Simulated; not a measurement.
# TiRe: energies, forces and stress near the listed structure, part 2 of 2

How do energy, forces, pressure and gap of TiRe change under random distortions, further strains and shifts, distortions that keep the symmetry, other functionals? Each case is one self-consistent run.

DFT PBEsol, scalar-relativistic, plane waves, PAW. Earlier steps stand in the parts before.

## Step 6: Functional and cell changed: r2SCAN

The change: strain xx, yy, zz, yz, xz, xy = -2.4, -2.4, -2.4, +0.0, +0.0, +0.0 %.

input.yaml

```yaml
crystal:
  lattice:
    - [3.04298092, 0.0, 0.0]
    - [0.0, 3.04298092, 0.0]
    - [0.0, 0.0, 3.04298092]
  atoms:
    - { symbol: Ti, position: [0.5, 0.5, 0.5] }
    - { symbol: Re, position: [0.0, 0.0, 0.0] }
basis:
  ecutwfc: 500
kpoints:
  mp_grid: { grid: [14, 14, 14] }
hamiltonian:
  xc: r2scan
scf:
  occupations: { method: gaussian, width: 0.1 }
output:
  forces: true
  stress: true
  eigenvalues: true
```

The log of the run (excerpt; [...] marks lines left out):

```text
Warning: RAYON_NUM_THREADS=1 ignored (pool sized by the plan → 1); use --threads N
[...]
Pseudopotentials: kind: paw
Pseudopotential: Ti, paw, valence charge 12, recommended cutoff 500 eV (meta_gga), Ti.paw
Pseudopotential: Re, paw, valence charge 15, recommended cutoff 500 eV (meta_gga), Re.paw
Functional definition: r2SCAN
[...]
Crystal: 2 atoms, lattice volume = 28.177 Å³
Basis set: ecut = 500 eV, 739 PW (Γ), exchange–correlation on 96×96×96 points (64 copies of the dense FFT grid, shifted against one another)
Bands: 18, of which v1, the nominal top of the filled ones, is band 14 counted from 1 (13 counted from 0)
Symmetry: 48 space group operations
Space group: Pm-3m (ITA 221), of the structure as read, at distance tolerance 3.0e-5 Å
k-points: 120 of 2744
[...]
SCF iter   1: F=—  HF=-13385.978991 eV  |F-HF|=—  |Δ(HF+E_count)|=         —  Δρ=3.20e-2  dr2=4.75e-1  dr2_τ=1.41e-1  ethr=1.77e-3  ⟨swp⟩=4.9  Hψ=9101  notcnv=0
[...]
SCF iter   7: F=-13385.978340 eV  HF=-13385.978340 eV  |F-HF|=1.74e-8  |Δ(HF+E_count)|=   3.06e-7  Δρ=6.64e-6  dr2=2.06e-8  dr2_τ=2.17e-9  ethr=3.70e-10  ⟨swp⟩=3.0  Hψ=7642  notcnv=0
[...]
SCF converged after 7 iterations
Free energy (F): -13385.978340 eV
[...]
E sigma→0 (E₀):  -13385.975459 eV
Entropy (-TS):   -0.005762 eV (-2.881 meV/atom)
Fermi energy:    20.383571 eV
[...]
--- Forces (eV/Å), atoms counted from 1 ---
  atom   1  Ti     0.00000000     0.00000000    -0.00000000
  atom   2  Re    -0.00000000    -0.00000000     0.00000000
[...]
--- Stress (GPa, compression-positive) ---
       15.993756       0.000000       0.000000
        0.000000      15.993756       0.000000
        0.000000       0.000000      15.993756
  P = ⅓ Tr σ = 15.9938 GPa (159.938 kbar)
--- Band table (eV; the first three rows and the last of 120) ---
  k-point 0: bands = ["-60.4760", "-37.7983", "-21.7174", "-21.7174", "-21.7174", "-12.8968", "-12.8968", "-12.8968", "12.0942", "15.6393", "15.6393", "20.3803", "20.3803", "20.3803", "23.8560", "23.8560", "25.8345", "25.8345"]
[...]
```

Run time: 7.3 s. Hardware: 1 thread of an x86-64 CPU, shared host; peak memory 0.49 GiB.

## Step 7: A distortion that keeps the symmetry

What differs from the listed cell: strain xx, yy, zz, yz, xz, xy = +2.3, +2.3, +2.3, +0.0, +0.0, +0.0 %.

input.yaml

```yaml
crystal:
  lattice:
    - [3.1903376, 0.0, 0.0]
    - [0.0, 3.1903376, 0.0]
    - [0.0, 0.0, 3.1903376]
  atoms:
    - { symbol: Ti, position: [0.5, 0.5, 0.5] }
    - { symbol: Re, position: [0.0, 0.0, 0.0] }
basis:
  ecutwfc: 420
kpoints:
  mp_grid: { grid: [14, 14, 14] }
hamiltonian:
  xc: pbesol
scf:
  occupations: { method: gaussian, width: 0.1 }
output:
  forces: true
  stress: true
  eigenvalues: true
  populations: true
```

The log of the run (excerpt; [...] marks lines left out):

```text
Warning: RAYON_NUM_THREADS=1 ignored (pool sized by the plan → 1); use --threads N
[...]
[... 4 set-up lines as earlier in the session ...]
[...]
Crystal: 2 atoms, lattice volume = 32.472 Å³
Basis set: ecut = 420 eV, 619 PW (Γ), exchange–correlation on 48×48×48 points (8 copies of the dense FFT grid, shifted against one another)
Bands: 18, of which v1, the nominal top of the filled ones, is band 14 counted from 1 (13 counted from 0)
[... 2 set-up lines as earlier in the session ...]
k-points: 120 of 2744
[...]
SCF iter   1: F=—  HF=-13211.721106 eV  |F-HF|=—  |Δ(HF+E_count)|=         —  Δρ=7.82e-3  dr2=1.77e-2  ethr=1.77e-3  ⟨swp⟩=4.4  Hψ=8670  notcnv=0
[...]
SCF converged after 6 iterations
Free energy (F): -13211.719436 eV
[...]
E sigma→0 (E₀):  -13211.715000 eV
Entropy (-TS):   -0.008871 eV (-4.436 meV/atom)
Fermi energy:    17.204734 eV
[...]
--- Forces (eV/Å), atoms counted from 1 ---
  atom   1  Ti     0.00000000     0.00000000     0.00000000
  atom   2  Re    -0.00000000     0.00000000    -0.00000000
[...]
--- Stress (GPa, compression-positive) ---
      -20.287006       0.000000       0.000000
        0.000000     -20.287006       0.000000
        0.000000      -0.000000     -20.287006
  P = ⅓ Tr σ = -20.2870 GPa (-202.870 kbar)
--- Band table (eV; the first three rows and the last of 120) ---
  k-point 0: bands = ["-61.9359", "-38.7497", "-23.7384", "-23.7384", "-23.7384", "-15.0264", "-15.0264", "-15.0264", "9.8763", "13.4996", "13.4996", "17.2626", "17.2626", "17.2626", "19.9587", "19.9587", "21.6295", "21.6295"]
[...]
--- Löwdin populations: 2 sites ---
  site symbol       q [e]
     0     Ti     11.7282
     1     Re     15.0171
  spilling = 0.009434 (of n_electrons = 27.000000)
```

It took 4.3 s on 1 thread of an x86-64 CPU, shared host; peak memory 0.41 GiB.

Per atom:

```csv
atom,Löwdin electrons
Ti1,11.73
Re2,15.02
```

The Löwdin counts miss 0.25 of the 27 electrons, which the atomic orbitals do not span, so they are no charges.

## Step 8: A distortion that keeps the symmetry

The change: strain xx, yy, zz, yz, xz, xy = -1.2, -1.2, -1.2, +0.0, +0.0, +0.0 %.

Changes to input.yaml since step 7:

```diff
@@ -2,5 +2,5 @@
   lattice:
-    - [3.1903376, 0.0, 0.0]
-    - [0.0, 3.1903376, 0.0]
-    - [0.0, 0.0, 3.1903376]
+    - [3.08070872, 0.0, 0.0]
+    - [0.0, 3.08070872, 0.0]
+    - [0.0, 0.0, 3.08070872]
   atoms:
```

The log of the run (excerpt; [...] marks lines left out):

```text
Warning: RAYON_NUM_THREADS=1 ignored (pool sized by the plan → 1); use --threads N
[...]
[... 4 set-up lines as earlier in the session ...]
[...]
Crystal: 2 atoms, lattice volume = 29.238 Å³
Basis set: ecut = 420 eV, 587 PW (Γ), exchange–correlation on 48×48×48 points (8 copies of the dense FFT grid, shifted against one another)
Bands: 18, of which v1, the nominal top of the filled ones, is band 14 counted from 1 (13 counted from 0)
[... 1 set-up line as earlier in the session ...]
Space group: Pm-3m (ITA 221), of the structure as read, at distance tolerance 3.1e-5 Å
k-points: 120 of 2744
[...]
SCF iter   1: F=—  HF=-13211.941608 eV  |F-HF|=—  |Δ(HF+E_count)|=         —  Δρ=9.77e-3  dr2=3.74e-2  ethr=1.77e-3  ⟨swp⟩=4.6  Hψ=8905  notcnv=0
[...]
SCF converged after 6 iterations
Free energy (F): -13211.937527 eV
[...]
E sigma→0 (E₀):  -13211.934431 eV
Entropy (-TS):   -0.006192 eV (-3.096 meV/atom)
Fermi energy:    19.498770 eV
[...]
--- Forces (eV/Å), atoms counted from 1 ---
  atom   1  Ti     0.00000000    -0.00000000    -0.00000000
  atom   2  Re    -0.00000000    -0.00000000    -0.00000000
[...]
--- Stress (GPa, compression-positive) ---
        0.654258       0.000000      -0.000000
       -0.000000       0.654258       0.000000
        0.000000       0.000000       0.654258
  P = ⅓ Tr σ = 0.6543 GPa (6.543 kbar)
--- Band table (eV; the first three rows and the last of 120) ---
  k-point 0: bands = ["-59.5491", "-36.1791", "-21.3814", "-21.3814", "-21.3814", "-12.4539", "-12.4539", "-12.4539", "11.7561", "15.1337", "15.1337", "19.4968", "19.4968", "19.4968", "22.5440", "22.5440", "24.5350", "24.5350"]
[...]
--- Löwdin populations: 2 sites ---
  site symbol       q [e]
     0     Ti     11.7711
     1     Re     15.0030
  spilling = 0.008366 (of n_electrons = 27.000000)
```

Wall time 4.1 s (1 thread of an x86-64 CPU, shared host); peak memory 0.4 GiB.

By site:

| atom | Löwdin electrons |
| --- | --- |
| Ti1 | 11.77 |
| Re2 | 15.00 |

The Löwdin counts miss 0.23 of the 27 electrons, which the atomic orbitals do not span, so they are no charges.

## Step 9: A change within a subgroup

The change: strain xx, yy, zz, yz, xz, xy = -1.8, +4.2, +4.2, -0.6, -0.8, -0.8 %; atoms moved by 0.03 Å root mean square, at most 0.03 Å.

input.yaml

```yaml
crystal:
  lattice:
    - [3.0606288, -0.0241645, -0.0241645]
    - [-0.0241645, 3.2477088, -0.0173049]
    - [-0.0241645, -0.0173049, 3.2477088]
  atoms:
    - { symbol: Ti, position: [0.5072589009, 0.4955344302, 0.4955344302] }
    - { symbol: Re, position: [-0.0072589009, 0.0044655698, 0.0044655698] }
basis:
  ecutwfc: 420
kpoints:
  mp_grid: { grid: [12, 12, 12] }
hamiltonian:
  xc: pbesol
scf:
  occupations: { method: gaussian, width: 0.1 }
output:
  forces: true
  stress: true
  eigenvalues: true
```

The log of the run (excerpt; [...] marks lines left out):

```text
Warning: RAYON_NUM_THREADS=1 ignored (pool sized by the plan → 1); use --threads N
[...]
[... 4 set-up lines as earlier in the session ...]
[...]
Crystal: 2 atoms, lattice volume = 32.278 Å³
Basis set: ecut = 420 eV, 635 PW (Γ), exchange–correlation on 48×48×48 points (8 copies of the dense FFT grid, shifted against one another)
Bands: 18, of which v1, the nominal top of the filled ones, is band 14 counted from 1 (13 counted from 0)
Symmetry: 2 space group operations
Space group: Cm (ITA 8), of the structure as read, at distance tolerance 3.2e-5 Å
k-points: 476 of 1728 (time reversal used)
[...]
SCF iter   1: F=—  HF=-13211.694918 eV  |F-HF|=—  |Δ(HF+E_count)|=         —  Δρ=6.28e-3  dr2=6.96e-3  ethr=1.77e-3  ⟨swp⟩=4.4  Hψ=34503  notcnv=0
[...]
SCF iter   6: F=-13211.694201 eV  HF=-13211.694201 eV  |F-HF|=5.38e-9  |Δ(HF+E_count)|=   2.65e-8  Δρ=5.41e-6  dr2=8.58e-9  ethr=3.65e-10  ⟨swp⟩=2.4  Hψ=31347  notcnv=0
[...]
SCF converged after 6 iterations
Free energy (F): -13211.694201 eV
[...]
E sigma→0 (E₀):  -13211.690158 eV
Entropy (-TS):   -0.008087 eV (-4.043 meV/atom)
Fermi energy:    17.403667 eV
[...]
--- Forces (eV/Å), atoms counted from 1 ---
  atom   1  Ti    -0.29904383     0.22720342     0.22720342
  atom   2  Re     0.29903730    -0.22717335    -0.22717335
[...]
--- Stress (GPa, compression-positive) ---
      -12.651495       0.926055       0.926055
        0.926055     -21.659805       0.658462
        0.926055       0.658462     -21.659805
  P = ⅓ Tr σ = -18.6570 GPa (-186.570 kbar)
--- Band table (eV; the first three rows and the last of 476) ---
  k-point 0: bands = ["-61.8214", "-38.6036", "-23.6468", "-23.6428", "-23.5773", "-14.8985", "-14.8937", "-14.8420", "9.9771", "13.5308", "13.6372", "16.9775", "17.5596", "17.6706", "19.7230", "20.4100", "21.6511", "21.7110"]
[...]
```

Run time: 19 s. Hardware: 1 thread of an x86-64 CPU, shared host; peak memory 0.63 GiB.

Sizes of the forces (eV/Å): Ti1 0.44, Re2 0.44.

## Step 10: Summary of results

This closing draws on all 2 parts.

```
step                                  case  energy (meV/atom)  pressure (GPa)  largest force (eV/Å)  gap on the mesh (eV)
   2  a distortion that keeps the symmetry               +0.0           -23.2                  0.00                  0.00
   3    a random distortion, cell strained             +36.2*            15.8                  2.47                  0.00
   4        a distortion of lower symmetry             +40.7*           -25.5                  0.00                  0.00
   5    a random distortion, cell strained             -38.5*             9.0                  2.26                  0.00
   6   functional and cell changed: r2SCAN                n/a            16.0                  0.00                  0.00
   7  a distortion that keeps the symmetry              -43.2           -20.3                  0.00                  0.00
   8  a distortion that keeps the symmetry             -152.9             0.7                  0.00                  0.00
   9            a change within a subgroup             -30.8*           -18.7                  0.44                  0.00
```

Energies are counted from step 2, with the smearing taken to zero; a star marks another k mesh, which can shift energies by itself, so starred rows don't rank against the others. Other atoms or functionals have another zero of energy (n/a). A gap of 0.00 means none on the mesh at this level.

What this shows: Among the distorted cells of the listed formula and level the largest force, 2.47 eV/Å, comes in step 3, shared by 2 atoms. The pressure is 15.8 GPa in the smallest cell and -25.5 GPa in the largest; between them shape and moved atoms count too. The distorted cells of the listed formula and level show no gap on the mesh. Spin-orbit coupling is left out for Re.
